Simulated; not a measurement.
# Ti3Al: a line through a two-coordinate scan, part 2 of 2

Aim: follow the energy of Ti3Al (P6_3/mmc, No. 194; 8 atoms in the cell) along one coordinate, lattice constant a (and b), with the other held at lattice constant c = 5.160 Å.

DFT PBEsol, scalar-relativistic, plane waves, PAW. The steps go on from the part before.

## Step 9: The run at (5.744 Å, 5.160 Å)

The COD entry's cell or inner coordinates are ideal or old and differ from later refinements, so a difference from it is no clean test against experiment.

input.yaml

```yaml
crystal:
  lattice:
    - [5.744, 0.0, 0.0]
    - [-2.872, 4.9744499193, 0.0]
    - [0.0, 0.0, 5.1602]
  atoms:
    - { symbol: Ti, position: [0.8303330959, 0.1696669041, 0.25] }
    - { symbol: Ti, position: [0.6606661917, 0.8303330959, 0.75] }
    - { symbol: Ti, position: [0.8303330959, 0.6606661917, 0.25] }
    - { symbol: Ti, position: [0.1696669041, 0.8303330959, 0.75] }
    - { symbol: Ti, position: [0.3393338083, 0.1696669041, 0.25] }
    - { symbol: Ti, position: [0.1696669041, 0.3393338083, 0.75] }
    - { symbol: Al, position: [0.3333333333, 0.6666666667, 0.25] }
    - { symbol: Al, position: [0.6666666667, 0.3333333333, 0.75] }
basis:
  ecutwfc: 520.0
kpoints:
  mp_grid: { grid: [9, 9, 10] }
hamiltonian:
  xc: pbesol
  pseudopotentials: { kind: paw, paw: { folder: soft_1 } }
scf:
  occupations: { method: gaussian, width: 0.15 }
output:
  forces: true
  stress: true
  eigenvalues: true
```

Started as:

```sh
$ dft run input.yaml --threads 4 --pin off --max-ram 8192MiB --backend cpu --events-out ev --progress --plain --runs-dir out
```

The log of the run (excerpt; [...] marks lines left out):

```text
[...]
SCF converged after 8 iterations
Free energy (F): -15893.572052 eV
[...]
E sigma→0 (E₀):  -15893.531557 eV
Entropy (-TS):   -0.080990 eV (-10.124 meV/atom)
Fermi energy:    10.651523 eV
[...]
--- Forces (eV/Å), atoms counted from 1 ---
  atom   1  Ti     0.01263096    -0.00729249     0.00000000
  atom   2  Ti     0.01263096     0.00729249     0.00000000
  atom   3  Ti    -0.00000000     0.01458497     0.00000000
  atom   4  Ti    -0.01263096     0.00729249     0.00000000
  atom   5  Ti    -0.01263096    -0.00729249     0.00000000
  atom   6  Ti     0.00000000    -0.01458497     0.00000000
  atom   7  Al    -0.00000000    -0.00000000     0.00000000
  atom   8  Al     0.00000000     0.00000000     0.00000000
[...]
--- Stress (GPa, compression-positive) ---
       -7.481447       0.000000       0.000000
        0.000000      -7.481447       0.000000
        0.000000       0.000000     -20.864631
  P = ⅓ Tr σ = -11.9425 GPa (-119.425 kbar)
--- Band table (eV; the first three rows and the last of 72) ---
[...]
```

Run time: 12 s. Hardware: 4 threads of Arm Neoverse V1, shared host; peak memory 0.87 GiB.

That is 156 meV/atom from the zero.

## Step 10: The run at (5.801 Å, 5.160 Å)

input.yaml, as its differences from that of step 9:

```diff
@@ -2,4 +2,4 @@
   lattice:
-    - [5.744, 0.0, 0.0]
-    - [-2.872, 4.9744499193, 0.0]
+    - [5.8009, 0.0, 0.0]
+    - [-2.90045, 5.0237267648, 0.0]
     - [0.0, 0.0, 5.1602]
```

Started as:

```sh
$ dft run input.yaml --threads 4 --pin off --max-ram 8192MiB --backend cpu --events-out ev --progress --plain --runs-dir out
```

The log of the run (excerpt; [...] marks lines left out):

```text
Warning: <dir> the record states the generating functional pbe (its physics header spells it `PBE`), which answers neither for hamiltonian.xc's functional nor for the pbesol family's — results may be inconsistent (PPs are generated against a specific XC)
[...]
Warning: RAYON_NUM_THREADS=4 ignored (pool sized by the plan → 4); use --threads N
[...]
[... 4 set-up lines as earlier in the session ...]
[...]
Crystal: 8 atoms, lattice volume = 150.379 Å³
Basis set: ecut = 520 eV, 4039 PW (Γ), exchange–correlation on 90×90×80 points (8 copies of the dense FFT grid, shifted against one another)
Bands: 47, of which v1, the nominal top of the filled ones, is band 39 counted from 1 (38 counted from 0)
[... 1 set-up line as earlier in the session ...]
Space group: P63/mmc (ITA 194), of the structure as read, at distance tolerance 5.3e-5 Å
k-points: 72 of 810
[...]
the search or the solves at the SCF's close seem to have found levels that the self-consistency loop had missed (the run counts 1). By its estimate they hold under 1e-12 electrons; where the run keeps them, the occupations were computed again with them
[...]
SCF converged after 8 iterations
Free energy (F): -15893.415429 eV
[...]
E sigma→0 (E₀):  -15893.374887 eV
Entropy (-TS):   -0.081084 eV (-10.135 meV/atom)
Fermi energy:    10.393597 eV
[...]
--- Forces (eV/Å), atoms counted from 1 ---
  atom   1  Ti     0.00485277    -0.00280175     0.00000000
  atom   2  Ti     0.00485277     0.00280175    -0.00000000
  atom   3  Ti     0.00000000     0.00560350    -0.00000000
  atom   4  Ti    -0.00485277     0.00280175     0.00000000
  atom   5  Ti    -0.00485277    -0.00280175     0.00000000
  atom   6  Ti    -0.00000000    -0.00560350     0.00000000
  atom   7  Al    -0.00000000    -0.00000000    -0.00000000
  atom   8  Al     0.00000000     0.00000000     0.00000000
[...]
--- Stress (GPa, compression-positive) ---
       -9.575225      -0.000000       0.000000
        0.000000      -9.575225       0.000000
        0.000000       0.000000     -21.087800
  P = ⅓ Tr σ = -13.4128 GPa (-134.128 kbar)
--- Band table (eV; the first three rows and the last of 72) ---
[...]
```

It took 15 s on 4 threads of Arm Neoverse V1, shared host; peak memory 0.89 GiB.

That is 176 meV/atom from the zero.

## Step 11: Grid point (5.858 Å, 5.160 Å)

input.yaml, as its differences from that of step 10:

```diff
@@ -2,4 +2,4 @@
   lattice:
-    - [5.8009, 0.0, 0.0]
-    - [-2.90045, 5.0237267648, 0.0]
+    - [5.8578, 0.0, 0.0]
+    - [-2.9289, 5.0730036103, 0.0]
     - [0.0, 0.0, 5.1602]
```

Started as:

```sh
$ dft run input.yaml --threads 4 --pin off --max-ram 8192MiB --backend cpu --events-out ev --progress --plain --runs-dir out
```

The log of the run (excerpt; [...] marks lines left out):

```text
Warning: <dir> the record states the generating functional pbe (its physics header spells it `PBE`), which answers neither for hamiltonian.xc's functional nor for the pbesol family's — results may be inconsistent (PPs are generated against a specific XC)
[...]
Warning: RAYON_NUM_THREADS=4 ignored (pool sized by the plan → 4); use --threads N
[...]
[... 4 set-up lines as earlier in the session ...]
[...]
Crystal: 8 atoms, lattice volume = 153.344 Å³
Basis set: ecut = 520 eV, 4135 PW (Γ), exchange–correlation on 90×90×80 points (8 copies of the dense FFT grid, shifted against one another)
Bands: 47, of which v1, the nominal top of the filled ones, is band 39 counted from 1 (38 counted from 0)
[... 1 set-up line as earlier in the session ...]
Space group: P63/mmc (ITA 194), of the structure as read, at distance tolerance 5.4e-5 Å
k-points: 72 of 810
[...]
SCF iter   8: F=-15893.220474 eV  HF=-15893.220474 eV  |F-HF|=5.65e-9  |Δ(HF+E_count)|=   3.83e-8  Δρ=2.74e-6  dr2=9.57e-9  ethr=1.28e-10  ⟨swp⟩=8.3  Hψ=12739  notcnv=0
[...]
SCF converged after 8 iterations
Free energy (F): -15893.220474 eV
[...]
E sigma→0 (E₀):  -15893.179837 eV
Entropy (-TS):   -0.081275 eV (-10.159 meV/atom)
Fermi energy:    10.142418 eV
[...]
--- Forces (eV/Å), atoms counted from 1 ---
  atom   1  Ti    -0.00106242     0.00061339     0.00000000
  atom   2  Ti    -0.00106242    -0.00061339     0.00000000
  atom   3  Ti    -0.00000000    -0.00122678     0.00000000
  atom   4  Ti     0.00106242    -0.00061339     0.00000000
  atom   5  Ti     0.00106242     0.00061339     0.00000000
  atom   6  Ti     0.00000000     0.00122678     0.00000000
  atom   7  Al    -0.00000000    -0.00000000     0.00000000
  atom   8  Al     0.00000000     0.00000000     0.00000000
[...]
--- Stress (GPa, compression-positive) ---
      -11.460906      -0.000000       0.000000
        0.000000     -11.460906       0.000000
        0.000000       0.000000     -21.279743
  P = ⅓ Tr σ = -14.7339 GPa (-147.339 kbar)
--- Band table (eV; the first three rows and the last of 72) ---
[...]
```

Run time: 13 s. Hardware: 4 threads of Arm Neoverse V1, shared host; peak memory 0.9 GiB.

Energy on the map's scale: 200 meV/atom.

## Step 12: Variant: dispersion d3bjatm, hubbard.sites [{species: Ti, l: d, u_eff: 6.0}], hubbard.double_counting fll, ecutwfc left out

input.yaml, as its differences from that of step 11:

```diff
@@ -14,4 +14,2 @@
     - { symbol: Al, position: [0.6666666667, 0.3333333333, 0.75] }
-basis:
-  ecutwfc: 520.0
 kpoints:
@@ -21,2 +19,4 @@
   pseudopotentials: { kind: paw, paw: { folder: soft_1 } }
+  dispersion: d3bjatm
+  hubbard: { sites: [{ species: Ti, l: d, u_eff: 6.0 }], double_counting: fll }
 scf:
@@ -25,3 +25,3 @@
   forces: true
+  eigenvalues: true
   stress: true
-  eigenvalues: true
```

Started as:

```sh
$ dft run input.yaml --threads 4 --pin off --max-ram 8192MiB --backend cpu --events-out ev --progress --plain --runs-dir out
```

The log of the run (excerpt; [...] marks lines left out):

```text
Warning: <dir> the record states the generating functional pbe (its physics header spells it `PBE`), which answers neither for hamiltonian.xc's functional nor for the pbesol family's — results may be inconsistent (PPs are generated against a specific XC)
[...]
Warning: RAYON_NUM_THREADS=4 ignored (pool sized by the plan → 4); use --threads N
Ti: projections on atomic orbitals take those of the free atom [Ne] 3s2 3p6 3d2 4s2, of charge +0.00 (hamiltonian.pseudopotentials.projection_atoms); the dataset's partial waves leave at most 4.5e-7 of an orbital's norm unspanned inside its sphere
Al: projections on atomic orbitals take those of the free atom [Ne] 3s2 3p1, of charge +0.00 (hamiltonian.pseudopotentials.projection_atoms); the dataset's partial waves leave at most 3.3e-8 of an orbital's norm unspanned inside its sphere
[...]
[... 3 set-up lines as earlier in the session ...]
[...]
SCF converged after 16 iterations
Free energy (F): -15862.369325 eV
[...]
E sigma→0 (E₀):  -15862.315118 eV
Entropy (-TS):   -0.108413 eV (-13.552 meV/atom)
Fermi energy:    11.126114 eV
[...]
--- Forces (eV/Å), atoms counted from 1 ---
  atom   1  Ti    -0.12630514     0.07292231     0.00000000
  atom   2  Ti    -0.12630514    -0.07292231     0.00000000
  atom   3  Ti     0.00000000    -0.14584462     0.00000000
  atom   4  Ti     0.12630514    -0.07292231     0.00000000
  atom   5  Ti     0.12630514     0.07292231     0.00000000
  atom   6  Ti    -0.00000000     0.14584462     0.00000000
  atom   7  Al     0.00000000     0.00000000     0.00000000
  atom   8  Al    -0.00000000    -0.00000000     0.00000000
[...]
--- Stress (GPa, compression-positive) ---
       -4.090681       0.000000       0.000000
        0.000000      -4.090681       0.000000
        0.000000       0.000000      -3.926983
  P = ⅓ Tr σ = -4.0361 GPa (-40.361 kbar)
--- Band table (eV; the first three rows and the last of 72) ---
[...]
Occupation matrices written to <dir>
```

Wall time 28 s (4 threads of Arm Neoverse V1, shared host); peak memory 1.1 GiB.

```tsv
run	ending	energy change	pressure (GPa)	gap (eV)	force (eV/Å)	cycles	time
step 11	converged	0	-14.7	0.00	0.00	8	13 s
variant	converged	+3.86 eV/atom (U changed: no physical gain or loss) (offset of the dispersion model)	-4.0	0.00	0.15	16	28 s
```

Changing the dispersion term, Hubbard U and cutoff moves the energy by +3.86 eV/atom, and the pressure goes from -14.7 to -4.0 GPa and the largest force goes from 0.00 to 0.15 eV/Å. The U term adds an energy of its own, so the shift says nothing about which run is better. Cost: 16 SCF cycles against 8, 28 s against 13 s.

## Step 13: What came out

What follows sums up all 2 parts.

```
lattice constant a (and b) (Å)  step  energy (meV/atom)  slope (meV/atom per Å)  pressure (GPa)  largest force on an atom (eV/Å)
                         5.517     3                134                    −126            −4.3                            0.076
                         5.573     6                130                      −8            −6.5                            0.057
                         5.630     7                133                     103            −8.5                            0.040
                         5.687     8                142                     205           −10.3                            0.026
                         5.744     9                156                     300           −11.9                            0.015
                         5.801    10                176                     387           −13.4                            0.006
                         5.858    11                200                     468           −14.7                            0.001
```

Energies count from the relaxed crystal. Slopes come from the forces (and the stress, where the cell changes), not from differences of energies.

```tsv
run	outcome
step 4, run with starting moments (against step 3)	refused
step 12, run with dispersion d3bjatm, hubbard.sites [{species: Ti, l: d, u_eff: 6.0}], hubbard.double_counting fll, ecutwfc left out (against step 11)	+3.86 eV/atom; the pressure goes from -14.7 to -4.0 GPa; the largest force goes from 0.00 to 0.15 eV/Å
```

**Reading.** Along the line the energy is lowest at 5.573 Å, 130 meV/atom from the zero. A fit to energies and slopes at the lowest point and its two neighbours puts the minimum at 5.5771 Å, with a curvature of about 2000 meV/atom per Å². The highest point computed, at 5.858 Å, lies 70 meV/atom above the lowest. This is one cut through a surface in two coordinates; the map's lowest point lies off it. With the other coordinates free, the energies away from the reference would be the same or lower.
